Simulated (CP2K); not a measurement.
# MoRu (P-6m2) in CP2K: reference runs

How does MoRu come out in PBEsol? The cell is run as given and disturbed.

Program: CP2K 2026.2. These are calculated values, not measurements. Logs are shortened: lines on timing, memory, paths and dates and some standing lists are left out, and cuts for length are marked.

### Step 1. The structure

It takes space group P-6m2 (No. 187, hexagonal). The conventional cell has a = 2.777 Å, b = 2.777 Å, c = 4.464 Å, α = 90.00°, β = 90.00°, γ = 120.00°. Ru (site symmetry -6m2) is surrounded by 6 Mo at 2.75 Å and 6 Ru at 2.78 Å. Around Mo (site symmetry -6m2) lie 6 Ru at 2.75 Å and 6 Mo at 2.78 Å.

The cell comes from a database or a generator and needn't be the stable form of this composition.

### Step 2. Single point, PBEsol

Input file moru_scf.inp:

```
&GLOBAL
  PROJECT moru_scf
  RUN_TYPE ENERGY_FORCE
  PRINT_LEVEL LOW
&END GLOBAL
&FORCE_EVAL
  METHOD QS
  STRESS_TENSOR ANALYTICAL
  &DFT
    BASIS_SET_FILE_NAME BASIS_MOLOPT_UZH
    POTENTIAL_FILE_NAME POTENTIAL_UZH
    &MGRID
      CUTOFF 450
      REL_CUTOFF 60
      NGRIDS 4
    &END MGRID
    &QS
      METHOD GPW
      EPS_DEFAULT 1.0E-10
    &END QS
    &KPOINTS
      SCHEME MONKHORST-PACK 11 11 6
      GAMMA_CENTERED T
      SYMMETRY T
      SYMMETRY_BACKEND SPGLIB
    &END KPOINTS
    &SCF
      SCF_GUESS ATOMIC
      EPS_SCF 1.0E-6
      MAX_SCF 100
      ADDED_MOS 16
      CHOLESKY OFF
      EPS_EIGVAL 1.0E-7
      &DIAGONALIZATION ON
        ALGORITHM STANDARD
      &END DIAGONALIZATION
      &MIXING ON
        METHOD BROYDEN_MIXING
        ALPHA 0.4
        BETA 1.5
        NBUFFER 8
      &END MIXING
      &SMEAR ON
        METHOD FERMI_DIRAC
        ELECTRONIC_TEMPERATURE 580.23
      &END SMEAR
    &END SCF
    &XC
      &XC_FUNCTIONAL
        &GGA_X_PBE_SOL
        &END GGA_X_PBE_SOL
        &GGA_C_PBE_SOL
        &END GGA_C_PBE_SOL
      &END XC_FUNCTIONAL
    &END XC
    &PRINT
      &KPOINTS ON
      &END KPOINTS
      &MULLIKEN ON
      &END MULLIKEN
      &MO ON
        ENERGIES T
        OCCUPATION_NUMBERS T
        &EACH
          QS_SCF 0
        &END EACH
        ADD_LAST NUMERIC
      &END MO
      &LOWDIN ON
      &END LOWDIN
      &HIRSHFELD ON
        SHAPE_FUNCTION DENSITY
      &END HIRSHFELD
      &E_DENSITY_CUBE ON
        STRIDE 1
      &END E_DENSITY_CUBE
      &V_HARTREE_CUBE ON
        STRIDE 1
      &END V_HARTREE_CUBE
      &ELF_CUBE ON
        STRIDE 1
      &END ELF_CUBE
    &END PRINT
  &END DFT
  &SUBSYS
    &CELL
      A 2.7774147960 0.0000000000 0.0000000000
      B -1.3887073980 2.4053117702 0.0000000000
      C 0.0000000000 0.0000000000 4.4637070000
      PERIODIC XYZ
    &END CELL
    &COORD
      Ru  -0.0000000001 1.6035411802 2.2318535000
      Mo  1.3887073981 0.8017705900 0.0000000000
    &END COORD
    &KIND Ru
      BASIS_SET TZVP-MOLOPT-PBE-GTH-q16
      POTENTIAL GTH-PBE-q16
    &END KIND
    &KIND Mo
      BASIS_SET TZVP-MOLOPT-PBE-GTH-q14
      POTENTIAL GTH-PBE-q14
    &END KIND
    &PRINT
      &ATOMIC_COORDINATES ON
      &END ATOMIC_COORDINATES
      &CELL ON
      &END CELL
    &END PRINT
  &END SUBSYS
  &PRINT
    &FORCES ON
    &END FORCES
    &STRESS_TENSOR ON
    &END STRESS_TENSOR
  &END PRINT
&END FORCE_EVAL
```

Potentials or basis: POTENTIAL_UZH Ru GTH-PBE-q16, Mo GTH-PBE-q14; TZVP-MOLOPT-PBE-GTH basis.

Run with:

```sh
> OMP_NUM_THREADS=1 cp2k.psmp -i moru_scf.inp -o moru_scf.out
```

moru_scf.out:

```text

 CP2K| version string:                                       CP2K version 2026.2
 CP2K| Input file name                                              moru_scf.inp

 GLOBAL| Force Environment number                                              1
 GLOBAL| Basis set file name                                    BASIS_MOLOPT_UZH
 GLOBAL| Potential file name                                       POTENTIAL_UZH
 GLOBAL| MM Potential file name                                     MM_POTENTIAL
 GLOBAL| Coordinate file name                                      __STD_INPUT__
 GLOBAL| Method name                                                        CP2K
 GLOBAL| Project name                                                   moru_scf
 GLOBAL| Run type                                                   ENERGY_FORCE
 GLOBAL| FFT library                                                       FFTW3
 GLOBAL| Diagonalization library                                       ScaLAPACK
 GLOBAL| Cholesky decomposition library                                ScaLAPACK
 GLOBAL| DGEMM library                                                      BLAS
 GLOBAL| Direct generalized diagonalization requested                          F
 GLOBAL| Matrix multiplication library                                 ScaLAPACK
 GLOBAL| Global print level                                                  LOW
 GLOBAL| Total number of message passing processes                             1
 GLOBAL| Number of threads for this process                                    1
 GLOBAL| CPU model name                                 Intel(R) Xeon(R) 6975P-C

 CELL| Volume [angstrom^3]:                                            29.820011
 CELL| Vector a [angstrom]:       2.777     0.000     0.000   |a| =     2.777415
 CELL| Vector b [angstrom]:      -1.389     2.405     0.000   |b| =     2.777415
 CELL| Vector c [angstrom]:       0.000     0.000     4.464   |c| =     4.463707
 CELL| Angle (b,c), alpha [degree]:                                    90.000000
 CELL| Angle (a,c), beta  [degree]:                                    90.000000
 CELL| Angle (a,b), gamma [degree]:                                   120.000000
 CELL| Numerically orthorhombic:                                              NO
 CELL| Periodicity                                                           XYZ

 CELL_REF| Volume [angstrom^3]:                                        29.820011
 CELL_REF| Vector a [angstrom     2.777     0.000     0.000   |a| =     2.777415
 CELL_REF| Vector b [angstrom    -1.389     2.405     0.000   |b| =     2.777415
 CELL_REF| Vector c [angstrom     0.000     0.000     4.464   |c| =     4.463707
 CELL_REF| Angle (b,c), alpha [degree]:                                90.000000
 CELL_REF| Angle (a,c), beta  [degree]:                                90.000000
 CELL_REF| Angle (a,b), gamma [degree]:                               120.000000
 CELL_REF| Numerically orthorhombic:                                          NO
 CELL_REF| Periodicity                                                       XYZ
[... 10 lines left out ...]

  Total number of            - Atomic kinds:                                   2
                             - Atoms:                                          2
                             - Shell sets:                                     2
                             - Shells:                                        22
                             - Primitive Cartesian functions:                 13
                             - Cartesian basis functions:                     82
                             - Spherical basis functions:                     70

  Maximum angular momentum of- Orbital basis functions:                        3
                             - Local part of the GTH pseudopotential:          2
                             - Non-local part of the GTH pseudopotential:      4

 MODULE QUICKSTEP: ATOMIC COORDINATES IN ANGSTROM

   Atom Kind Element         X             Y             Z       Z(eff)     Mass
      1    1 Ru   44     -0.000000      1.603541      2.231854  16.0000 101.0700
      2    2 Mo   42      1.388707      0.801771      0.000000  14.0000  95.9600

 SCF PARAMETERS         Density guess:                                    ATOMIC
                        --------------------------------------------------------
                        max_scf:                                             100
[... 7 lines left out ...]
                        --------------------------------------------------------
                        level_shift [a.u.]:                             0.000000
                        added MOs                                        16    0
                        --------------------------------------------------------
                        Mixing method:                            BROYDEN_MIXING
                                                charge density mixing in g-space
                        --------------------------------------------------------
                        Smear method:                                FERMI_DIRAC
                        Electronic temperature [K]:                        580.2
                        Electronic temperature [a.u.]:                  1.84E-03
                        Accuracy threshold:                             1.00E-10
                        --------------------------------------------------------
                        No outer SCF

 *******************************************************************************
                                    Kpoints
 *******************************************************************************
[... 49 lines left out ...]
 BRILLOUIN|    40           0.00826       -0.36364        0.18182        0.50000
 [... further k-points ...]
 *******************************************************************************

 Extrapolation method: initial_guess

 Number of electrons:                                                         30
 Number of occupied orbitals:                                                 15
 Number of molecular orbitals:                                                31

 Number of orbital functions:                                                 70
 Number of independent orbital functions:                                     70

 SCF WAVEFUNCTION OPTIMIZATION

  Step     Update method      Time    Convergence         Total energy    Change
  ------------------------------------------------------------------------------
     1 NoMix/Diag. 0.40E+00    7.1     1.04062291      -162.5522611986 -1.63E+02
     2 Broy./Diag. 0.40E+00    6.8     0.06992516      -164.8763405477 -2.32E+00
     3 Broy./Diag. 0.40E+00    6.4     0.07980958      -163.2414129115  1.63E+00
     4 Broy./Diag. 0.40E+00    6.5     0.03580934      -162.2291632235  1.01E+00
     5 Broy./Diag. 0.40E+00    6.4     0.01552218      -161.8195033836  4.10E-01
     6 Broy./Diag. 0.40E+00    6.3     0.00128509      -161.8549552425 -3.55E-02
     7 Broy./Diag. 0.40E+00    6.3     0.00076180      -161.8401766376  1.48E-02
     8 Broy./Diag. 0.40E+00    6.3     0.00019992      -161.8408877940 -7.11E-04
     9 Broy./Diag. 0.40E+00    6.4     0.00015246      -161.8393150026  1.57E-03
    10 Broy./Diag. 0.40E+00    6.4     0.00004584      -161.8397827421 -4.68E-04
    11 Broy./Diag. 0.40E+00    6.3     0.00001326      -161.8395775420  2.05E-04
    12 Broy./Diag. 0.40E+00    6.3     0.00000156      -161.8395895997 -1.21E-05
    13 Broy./Diag. 0.40E+00    6.4     0.00000190      -161.8395957152 -6.12E-06
    14 Broy./Diag. 0.40E+00    6.6     0.00000009      -161.8395953368  3.78E-07

  *** SCF run converged in    14 steps ***

  Electronic density on regular grids:        -29.9999999993        0.0000000007
  Core density on regular grids:               29.9999999987       -0.0000000013
  Total charge density on r-space grids:       -0.0000000006
  Total charge density g-space grids:          -0.0000000006

  Overlap energy of the core charge distribution:               0.00000000000000
  Self energy of the core charge distribution:               -299.30448020540712
  Core Hamiltonian energy:                                     68.91697781271876
  Hartree energy:                                              86.27706886169616
  Exchange-correlation energy:                                -17.72844717941960
  Electronic entropic energy:                                  -0.00071462636537
  Fermi energy:                                                 0.62633705258560

  Total energy:                                              -161.83959533681696
  Total energy (extrapolated to T->0):                       -161.83923802363427

 MO| EIGENVALUES AND OCCUPATION NUMBERS FOR K POINT 1
 MO|
 MO|  Index      Eigenvalue [a.u.]        Eigenvalue [eV]             Occupation
 MO|      1              -2.027091             -55.159964               2.000000
 MO|      2              -1.589768             -43.259780               2.000000
 MO|      3              -0.941412             -25.617121               2.000000
 MO|      4              -0.926840             -25.220591               2.000000
 MO|      5              -0.925994             -25.197589               2.000000
 MO|      6              -0.666566             -18.138188               2.000000
[... 504 lines left out ...]
 MO|     30               1.689204              45.965566               0.000000
 MO|     31               1.737894              47.290507               0.000000
 MO| Sum:                                                              27.999935
 MO| E(Fermi):            0.626337 a.u.         17.043498 eV

 [... the levels of further k-points ...]

 The electron density is written in Cube    file format to the file:

 moru_scf-ELECTRON_DENSITY-1_0.cube

 !-----------------------------------------------------------------------------!
                     Mulliken Population Analysis

 #  Atom  Element  Kind  Atomic population                           Net charge
       1     Ru       1         16.024171                             -0.024171
       2     Mo       2         13.975829                              0.024171
 # Total charge                             30.000000                  0.000000

 !-----------------------------------------------------------------------------!

 !-----------------------------------------------------------------------------!
                           Hirshfeld Charges

  #Atom  Element  Kind  Ref Charge     Population                    Net charge
      1       Ru     1      16.000         16.019                        -0.019
      2       Mo     2      14.000         13.981                         0.019

  Total Charge                                                            0.000
 !-----------------------------------------------------------------------------!

 LOWDIN POPULATION ANALYSIS

 #  Atom  Element  Kind  Atomic population                           Net charge
       1     Ru       1         16.189915                             -0.189915
       2     Mo       2         13.810085                              0.189915
 # Total charge                             30.000000                  0.000000

               ----- ELF is computed on the real space grid -----

 ELF is written in Cube    file format to the file:

 moru_scf-ELF_S1-1_0.cube

 ENERGY| Total FORCE_EVAL ( QS ) energy [hartree]           -161.839595836377015

 FORCES| Atomic forces [hartree/bohr]
 FORCES|   Atom     x               y               z               |f|
 FORCES|      1  1.15481710E-10 -2.33492966E-10  1.44593099E-12   2.60493918E-10
 FORCES|      2 -1.54027112E-11  1.70280169E-10 -5.44029668E-15   1.70975377E-10
 FORCES| Sum     1.00078999E-10 -6.32127970E-11  1.44049069E-12
 FORCES| Total atomic force                                       1.18379638E-10

 STRESS| Analytical stress tensor [bar]
 STRESS|                        x                   y                   z
 STRESS|      x       -7.75665791005E+04   5.35195791428E-02  -6.18567980158E-08
 STRESS|      y        5.35195791428E-02  -7.75665185935E+04  -3.02862240436E-08
 STRESS|      z       -6.18567980158E-08  -3.02862240436E-08  -1.03147361682E+05
 STRESS| 1/3 Trace                                            -8.60934864586E+04
 STRESS| Determinant                                          -6.20593270304E+14

 STRESS| Eigenvectors and eigenvalues of the analytical stress tensor [bar]
 STRESS|                        1                   2                   3
 STRESS| Eigenvalues  -1.03147361682E+05  -7.75666103257E+04  -7.75664873684E+04
 STRESS|      x           0.000000000002      0.863741271902      0.503935526841
 STRESS|      y           0.000000000001     -0.503935526841      0.863741271902
 STRESS|      z           1.000000000000     -0.000000000001     -0.000000000002
```

Run time: 2 min. Hardware: 1 thread of Intel Xeon 6975P-C (Granite Rapids), shared host; peak memory 0.45 GiB.

What came out:

```
Free energy            : -4403.8794 eV
Pressure               : -8.6 GPa
Band gap on the k mesh : none (metal or under the smearing width)
Mulliken charges       : Ru -0.02; Mo +0.02 e
Hirshfeld charges      : Ru -0.02; Mo +0.02 e
```

Levels at points of the mesh, in eV from the Fermi level:
```csv
k point,band 13,band 14,band 15,band 16,band 17,band 18
"(0.00, 0.00, 0.00)",-1.38,-0.32,-0.32,-0.30,-0.30,1.65
"(0.00, 0.00, 0.50)",-1.99,-1.41,-1.27,-1.27,1.35,1.35
```

Caveat: Mulliken charges move with the basis; the potentials were made for another functional, which shifts forces and pressure; the basis of atomic orbitals isn't converged, which shifts pressures, moduli and gaps.

[end of part 1 of 2]
